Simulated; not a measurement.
# SnSe: rigid cleavage

Aim: for SnSe, open the crystal across a (0 1 0) plane.

Computed with an electronic-structure code (DFT r2SCAN, scalar-relativistic, plane waves, PAW, unless a step's input says otherwise).

1 further run of the same task is left out (set aside as unsound or not needed).

## 1. Starting point

Symmetry: Cmmm, No. 65, orthorhombic system. The conventional cell has a = 5.803 Å, b = 12.209 Å, c = 3.043 Å, α = 90.00°, β = 90.00°, γ = 90.00°. Sn (site symmetry m2m) is surrounded by 3 Se at 2.70 to 2.91 Å and 2 Sn at 3.04 Å. Around Se (site symmetry m2m) lie 3 Sn at 2.70 to 2.91 Å.

As a file:

```
Sn Se
1.0
     0.00000    0.00000   -3.04272
    -5.80311    0.00000    0.00000
     0.00000   12.20909    0.00000
Sn Se
4 4
Direct
  0.00014 0.50000 0.36859
  0.00014 0.50000 0.63141
  0.99986 0.00000 0.86859
  0.99986 0.00000 0.13141
  0.00009 0.50000 0.14735
  0.00009 0.50000 0.85265
  0.99991 0.00000 0.64735
  0.99991 0.00000 0.35265
```

It goes back to an entry of the Materials Project, which need not be the stable form.

It is the result of an earlier relaxation at this level (volume 26.95 Å³/atom; gap on the mesh: none (metal)).

## 2. Zero of the scan

input.yaml

```yaml
crystal:
  lattice:
    - [0.0, 0.0, -3.0427233493]
    - [-5.8031071357, 0.0, 0.0]
    - [0.0, 12.20909395, 0.0]
  atoms:
    - { symbol: Sn, position: [0.0001442678, 0.5, 0.3685860382] }
    - { symbol: Sn, position: [0.0001442678, 0.5, 0.6314139618] }
    - { symbol: Sn, position: [0.9998557322, 0.0, 0.8685860382] }
    - { symbol: Sn, position: [0.9998557322, 1.0, 0.1314139618] }
    - { symbol: Se, position: [8.74564e-05, 0.5, 0.1473521115] }
    - { symbol: Se, position: [8.74564e-05, 0.5, 0.8526478885] }
    - { symbol: Se, position: [0.9999125436, 1.0, 0.6473521115] }
    - { symbol: Se, position: [0.9999125436, 1.0, 0.3526478885] }
basis:
  ecutwfc: 500
kpoints:
  mp_grid: { grid: [13, 7, 4] }
hamiltonian:
  xc: r2scan
scf:
  occupations: { method: gaussian, width: 0.15 }
output:
  forces: true
  stress: true
  eigenvalues: true
  write_density: true
  write_potential: true
  elf: true
  volumetric_format: npy
```

Run with:

```sh
dft run input.yaml --threads 2 --pin off --max-ram 5120MiB --backend cpu --events-out ev --progress --plain --runs-dir out
```

The program printed:

```text
Warning: RAYON_NUM_THREADS=2 ignored (pool sized by the plan → 2); use --threads N
Engine: dft, x86_64-unknown-linux-gnu
Pseudopotentials: kind: paw
Pseudopotential: Sn, paw, valence charge 14, recommended cutoff 500 eV (meta_gga), Sn.paw
Pseudopotential: Se, paw, valence charge 16, recommended cutoff 500 eV (meta_gga), Se.paw
Functional definition: r2SCAN
  parameter k0 = 0.174
  parameter k1 = 0.065
  parameter a1 = 4.9479
  exchange = r2scan_x(k0 = k0, k1 = k1, a1 = a1)
  correlation = r2scan_c
Crystal: 8 atoms, lattice volume = 215.579 Å³
Basis set: ecut = 500 eV, 5475 PW (Γ), exchange–correlation on 96×180×360 points (64 copies of the dense FFT grid, shifted against one another)
Bands: 72, of which v1, the nominal top of the filled ones, is band 60 counted from 1 (59 counted from 0)
Symmetry: 8 space group operations
Space group: Pmmn (ITA 59), of the structure as read, at distance tolerance 6.0e-5 Å
k-points: 84 of 364
Non-local potential: Sn, projectors of the file, l = 0: 2, l = 1: 2, l = 2: 2, l = 3: 2
Non-local potential: Se, projectors of the file, l = 0: 2, l = 1: 2, l = 2: 3, l = 3: 1
PAW form: soft (Blöchl's): semilocal exchange-correlation on the pseudo side does not see the compensation charge
PAW frozen core: Sn, regenerated for the run's functional (the file was generated under x = pbe(κ = 0.804, μ = 0.2195149727645171), c = pbe(β = 0.06672455060314922))
PAW frozen core: Se, regenerated for the run's functional (the file was generated under x = pbe(κ = 0.804, μ = 0.2195149727645171), c = pbe(β = 0.06672455060314922))
PAW one-centre angular grid: Sn, 590 points (default); XC on 249 of its mesh's 2787 points in the sphere
PAW one-centre angular grid: Se, 590 points (default); XC on 160 Gauss nodes
Initial density: superposition of atomic densities (neutral atoms: chi_scale 0, normalization atom), corrected by the library's trained network
Initial wavefunctions: pseudopotential atomic-orbital guess
Functional: x = r2scan, c = r2scan; τ floored in thin density (d = 2e-4 eV/Å³)
SCF iter   1: F=—  HF=-46068.285918 eV  |F-HF|=—  |Δ(HF+E_count)|=         —  Δρ=6.83e-3  dr2=1.77e-1  dr2_τ=9.75e-3  ethr=1.77e-3  ⟨swp⟩=7.5  Hψ=23573  notcnv=0  defer=35
preconditioner: auto → LDOS  [metal: Δε(μ)=0.066 eV  Ē_g=17.558 eV  σ=0.150 eV  W_gap=0.24  n_scr=58 (ndim 8)  ℏωp=22.6 eV  f_vac=0.036  D(μ)=1.94/eV (n_scr^D=10)  β→1.0]
SCF iter   2: F=—  HF=-46068.321384 eV  |F-HF|=—  |Δ(HF+E_count)|=   3.55e-2  Δρ=3.77e-3  dr2=7.80e-2  dr2_τ=3.43e-3  ethr=1.48e-4  ⟨swp⟩=2.0  Hψ=12518  notcnv=0  defer=411
SCF iter   3: F=—  HF=-46068.299367 eV  |F-HF|=—  |Δ(HF+E_count)|=   2.20e-2  Δρ=7.51e-4  dr2=3.00e-3  dr2_τ=7.29e-5  ethr=6.50e-5  ⟨swp⟩=2.0  Hψ=10777  notcnv=0  defer=411
SCF iter   4: F=—  HF=-46068.298829 eV  |F-HF|=—  |Δ(HF+E_count)|=   5.38e-4  Δρ=2.30e-4  dr2=9.68e-5  dr2_τ=2.96e-6  ethr=2.50e-6  ⟨swp⟩=2.0  Hψ=10664  notcnv=0  defer=411
SCF iter   5: F=—  HF=-46068.298799 eV  |F-HF|=—  |Δ(HF+E_count)|=   3.04e-5  Δρ=6.11e-5  dr2=1.61e-5  dr2_τ=2.17e-7  ethr=8.07e-8  ⟨swp⟩=2.0  Hψ=9103  notcnv=0  defer=411
SCF iter   6: F=—  HF=-46068.298800 eV  |F-HF|=—  |Δ(HF+E_count)|=   1.37e-6  Δρ=1.93e-5  dr2=1.43e-6  dr2_τ=2.75e-8  ethr=1.34e-8  ⟨swp⟩=3.0  Hψ=11159  notcnv=0  defer=411
SCF iter   7: F=-46068.298800 eV  HF=-46068.298800 eV  |F-HF|=6.90e-8  |Δ(HF+E_count)|=   5.49e-8  Δρ=6.56e-6  dr2=8.64e-8  dr2_τ=2.70e-9  ethr=8.33e-11  ⟨swp⟩=13.8  Hψ=47175  notcnv=0
SCF 1 converged in 7 iterations: F = -46068.298800 eV  dr2 = 8.64e-8
SCF converged after 7 iterations
Free energy (F): -46068.298800 eV
Harris-Foulkes:  -46068.298800 eV  (|F-HF|=6.90e-8)
Internal energy: -46068.269984 eV  (E = F + TS)
E sigma→0 (E₀):  -46068.284392 eV
Entropy (-TS):   -0.028816 eV (-3.602 meV/atom)
Fermi energy:    9.084139 eV
--- Per-component energies (eV) ---
  E_band       = -2002.484755
  E_kinetic    = 1215.686692
  E_local      = -13646.246829  (includes V_loc(G=0)·N_el)
  E_nonlocal   = -2510.263846
  E_hartree    = 7179.219398
  E_xc         = -1890.082208
  E_vxc        = -837.996793  (∫ρ·V_xc dr)
  E_paw        = -24337.583437  (= ΣΔE_a)
  E_vpaw       = -629.097626  (= ΣTr[D̂ρ^β])
  E_aug_tail   = -0.000841  (compensation charges beyond the density's cutoff)
  E_vtau       = 46.993027  (kinetic-family band-sum trace: ∫τ·v_τ [+ j·A + Jᵃ·Aᵃ] dr)
  E_ewald      = -12074.881112
  E_core_change = -4.117802  (= ΣΔE_core)
  E_smearing   = -0.028816  (= −TS)
  E_closure    = -0.000000  (closes the sum)
  Σ components = -46068.298800   (vs F -46068.298800, Δ=0.00e0)
--- Forces (eV/Å), atoms counted from 1 ---
  atom   1  Sn     0.00000000    -0.08584102     0.00018530
  atom   2  Sn     0.00000000     0.08584102     0.00018530
  atom   3  Sn     0.00000000    -0.08584102    -0.00018530
  atom   4  Sn     0.00000000     0.08584102    -0.00018530
  atom   5  Se     0.00000000     0.04614384     0.00010800
  atom   6  Se     0.00000000    -0.04614384     0.00010800
  atom   7  Se     0.00000000     0.04614384    -0.00010800
  atom   8  Se     0.00000000    -0.04614384    -0.00010800
  max |Σ_I F_I| component: 6.94e-18 eV/Å
--- Stress (GPa, compression-positive) ---
       -0.069949       0.000000       0.000000
        0.000000      -0.316560       0.000000
        0.000000       0.000000       0.366106
  P = ⅓ Tr σ = -0.0068 GPa (-0.068 kbar)
--- Band table (eV; the first three rows and the last of 84) ---
  k-point 0: bands = ["-39.7656", "-39.7654", "-39.7653", "-39.7652", "-39.7524", "-39.7524", "-39.7523", "-39.7523", "-39.7482", "-39.7482", "-39.7481", "-39.7481", "-39.7382", "-39.7381", "-39.7378", "-39.7377", "-39.7337", "-39.7336", "-39.7332", "-39.7331", "-13.6027", "-13.5905", "-13.5839", "-13.5754", "-13.5420", "-13.5098", "-13.4717", "-13.4524", "-13.4379", "-13.4323", "-13.4126", "-13.4077", "-13.3372", "-13.3353", "-13.3342", "-13.3323", "-13.3071", "-13.3052", "-13.2745", "-13.2725", "-5.8842", "-5.6791", "-4.9833", "-4.7183", "-0.2974", "0.7537", "0.8906", "1.9550", "2.9966", "3.3392", "3.3858", "4.3964", "4.9697", "5.6225", "5.9006", "7.7649", "8.4735", "10.2555", "10.4142", "10.7284", "10.7804", "10.8863", "12.2315", "12.3934", "13.3846", "13.7337", "14.6696", "14.8905", "15.0792", "15.4920", "16.7203", "16.8515"]
  k-point 1: bands = ["-39.7655", "-39.7654", "-39.7653", "-39.7652", "-39.7524", "-39.7524", "-39.7523", "-39.7523", "-39.7482", "-39.7482", "-39.7481", "-39.7481", "-39.7382", "-39.7381", "-39.7378", "-39.7377", "-39.7337", "-39.7336", "-39.7332", "-39.7331", "-13.6016", "-13.5939", "-13.5811", "-13.5760", "-13.5382", "-13.5158", "-13.4697", "-13.4569", "-13.4321", "-13.4277", "-13.4146", "-13.4112", "-13.3370", "-13.3358", "-13.3337", "-13.3325", "-13.3068", "-13.3055", "-13.2742", "-13.2728", "-5.8602", "-5.7178", "-4.9358", "-4.7510", "-0.2107", "0.4061", "1.2004", "1.8272", "3.0349", "3.2711", "3.6712", "4.4963", "4.8955", "5.2913", "5.9540", "7.3596", "9.1241", "10.2735", "10.3828", "10.7596", "10.8682", "10.9280", "12.2820", "12.3904", "13.0267", "13.8357", "14.3687", "14.7370", "14.8822", "15.0560", "16.7833", "17.1455"]
  k-point 2: bands = ["-39.7655", "-39.7655", "-39.7652", "-39.7652", "-39.7524", "-39.7524", "-39.7523", "-39.7523", "-39.7482", "-39.7482", "-39.7481", "-39.7481", "-39.7382", "-39.7382", "-39.7377", "-39.7377", "-39.7337", "-39.7337", "-39.7331", "-39.7331", "-13.5985", "-13.5985", "-13.5779", "-13.5779", "-13.5280", "-13.5280", "-13.4643", "-13.4643", "-13.4206", "-13.4206", "-13.4202", "-13.4202", "-13.3365", "-13.3365", "-13.3330", "-13.3330", "-13.3062", "-13.3062", "-13.2735", "-13.2735", "-5.7958", "-5.7958", "-4.8366", "-4.8366", "0.0380", "0.0380", "1.5359", "1.5359", "3.1396", "3.1396", "4.3975", "4.3975", "4.7072", "4.7072", "6.5929", "6.5929", "10.2952", "10.2952", "10.3223", "10.3223", "10.8196", "10.8196", "12.3602", "12.3602", "13.3910", "13.3910", "14.2143", "14.2143", "14.8917", "14.8917", "16.9490", "16.9490"]
  k-point 83: bands = ["-39.7553", "-39.7553", "-39.7552", "-39.7552", "-39.7540", "-39.7540", "-39.7537", "-39.7537", "-39.7511", "-39.7511", "-39.7511", "-39.7511", "-39.7377", "-39.7377", "-39.7373", "-39.7373", "-39.7333", "-39.7333", "-39.7331", "-39.7331", "-13.5051", "-13.5051", "-13.4671", "-13.4671", "-13.4623", "-13.4623", "-13.4478", "-13.4478", "-13.4440", "-13.4440", "-13.4240", "-13.4240", "-13.4101", "-13.4101", "-13.3975", "-13.3975", "-13.2289", "-13.2289", "-13.1834", "-13.1834", "-3.9530", "-3.9530", "-3.7000", "-3.7000", "2.2541", "2.2541", "3.0138", "3.0138", "3.9874", "3.9874", "4.3477", "4.3477", "6.1549", "6.1549", "6.5873", "6.5873", "6.8690", "6.8690", "7.0489", "7.0489", "8.2056", "8.2056", "9.7979", "9.7979", "11.6304", "11.6304", "12.8021", "12.8021", "13.2152", "13.2152", "14.0947", "14.0947"]
```

It took 60 s on 2 threads of Intel Xeon Platinum 8488C (Sapphire Rapids), shared host; peak memory 1.6 GiB.

Density in a lattice plane of the grid's cell (edges 5.80 and 12.21 Å, at 0.000 of the third edge), which holds Sn and Se.

Ten even steps from '0' (0.04 e/Å³) to '9' (41.93 e/Å³):
```
000000000000
100000000000
310001910001
000000000000
000000000000
000000000000
910001310001
000000100000
000000000000
000000000000
000000000000
000000100000
910001310001
000000000000
000000000000
000000000000
310001910001
100000000000
000000000000
000000000000
```
Columns run along the first of these edges and rows up along the second, over one cell in 12 and 20 even steps from the bottom left corner. Atoms in the plane (fractional): Sn at (0.50, 0.37), Sn at (0.50, 0.63), Sn at (0.00, 0.87), Sn at (0.00, 0.13), Se at (0.50, 0.15), Se at (0.50, 0.85), Se at (0.00, 0.65), Se at (0.00, 0.35).

ELF in the same plane.

Ten even steps from '0' (0.01) to '9' (0.80):
```
444148984144
023499899432
013597179531
232389898323
873137873137
898323232389
179531013597
899432023499
984144444148
000025552000
984144444148
899432023499
179531013597
898323232389
873137873137
232389898323
013597179531
023499899432
444148984144
552000000025
```
Columns run along the first of these edges and rows up along the second, over one cell in 12 and 20 even steps from the bottom left corner. Atoms in the plane (fractional): Sn at (0.50, 0.37), Sn at (0.50, 0.63), Sn at (0.00, 0.87), Sn at (0.00, 0.13), Se at (0.50, 0.15), Se at (0.50, 0.85), Se at (0.00, 0.65), Se at (0.00, 0.35).

Both are smooth fields of the valence electrons: close to the nuclei they are not physical.

The highest ELF values outside the cores: 0.83 in the shell around Se, 0.8 Å from Se; 0.67 on the Sn–Sn line, 1.5 Å from Sn.

The reference gives a free energy of -46068.2988 eV, pressure -0.01 GPa, largest force 0.086 eV/Å and gap on the mesh none (metal).

## 3. The scan: rigid cleavage

The cut lies on the cell's a–b face, a (0 1 0) plane of area 17.66 Å², between layers 3.21 Å apart (Se, Sn below, Se, Sn above); the cell is 12.2 Å thick. Vector c is lengthened by d along the normal with the atoms' Cartesian places fixed: one unrelaxed cut per cell.

(Continued in part 2 of 2.)
